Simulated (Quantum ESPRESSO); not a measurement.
**AlAg under changes of volume**

One of the cells (16.418 Å³/atom); the others are scaled copies at fixed shape and fractional positions:

```
Ag Al
1.0
     2.92639    0.00000    0.00000
    -1.46319    2.53433    0.00000
     0.00000    0.00000    4.42760
Ag Al
1 1
Direct
  0.66667 0.33333 0.00000
  0.00000 0.00000 0.50000
```

The cell comes from a database or a generator and needn't be the stable form of this composition.

* Program: Quantum ESPRESSO 7.5
* Functional: PBEsol
* Potentials or basis: GBRV 1.5 PBEsol
* Cutoff: 762 eV
* Density cutoff: 6095 eV
* k mesh: 10 × 10 × 6
* Occupations: fermi-dirac, width 0.05 eV
* Spin: no spin polarisation

```tsv
volume (Å³/atom)	energy over the lowest point (meV/atom)	pressure (GPa)
15.433	12.67	5.4
15.762	3.70	2.7
16.090	0.00	0.3
16.418	?	?
16.747	6.11	-3.7
17.075	14.91	-5.4
17.404	26.94	-6.8
```

Problem. What does the run at 16.418 Å³/atom give?

Solution. Energy over the lowest point 0.98 meV/atom; pressure -1.8 GPa.

Worked out: A Birch-Murnaghan fit of order 3 (a polynomial in V^(-2/3)) to the other rows has its minimum at 16.18 Å³/atom with B0 = V·E''(V) = 109 GPa and B' = 5.0 at fixed shape and positions, which overstates the stiffness. It gives 0.99 meV/atom at 16.418 Å³/atom, against the run's 0.98, and -dE/dV = -1.5 GPa, against -1.8.

Energies are extrapolated to zero smearing.

Time and hardware: 7 timed runs behind this (PBEsol single point; inputs of 2 atoms) needed 9.4 to 18 s of wall time each (median 13 s), on 2 MPI ranks of Intel Xeon 6975P-C (Granite Rapids). Launch command: `OMP_NUM_THREADS=1 mpirun -n 2 pw.x -nk 2 -in pw.in > pw.out`. The hosts were shared with other jobs.
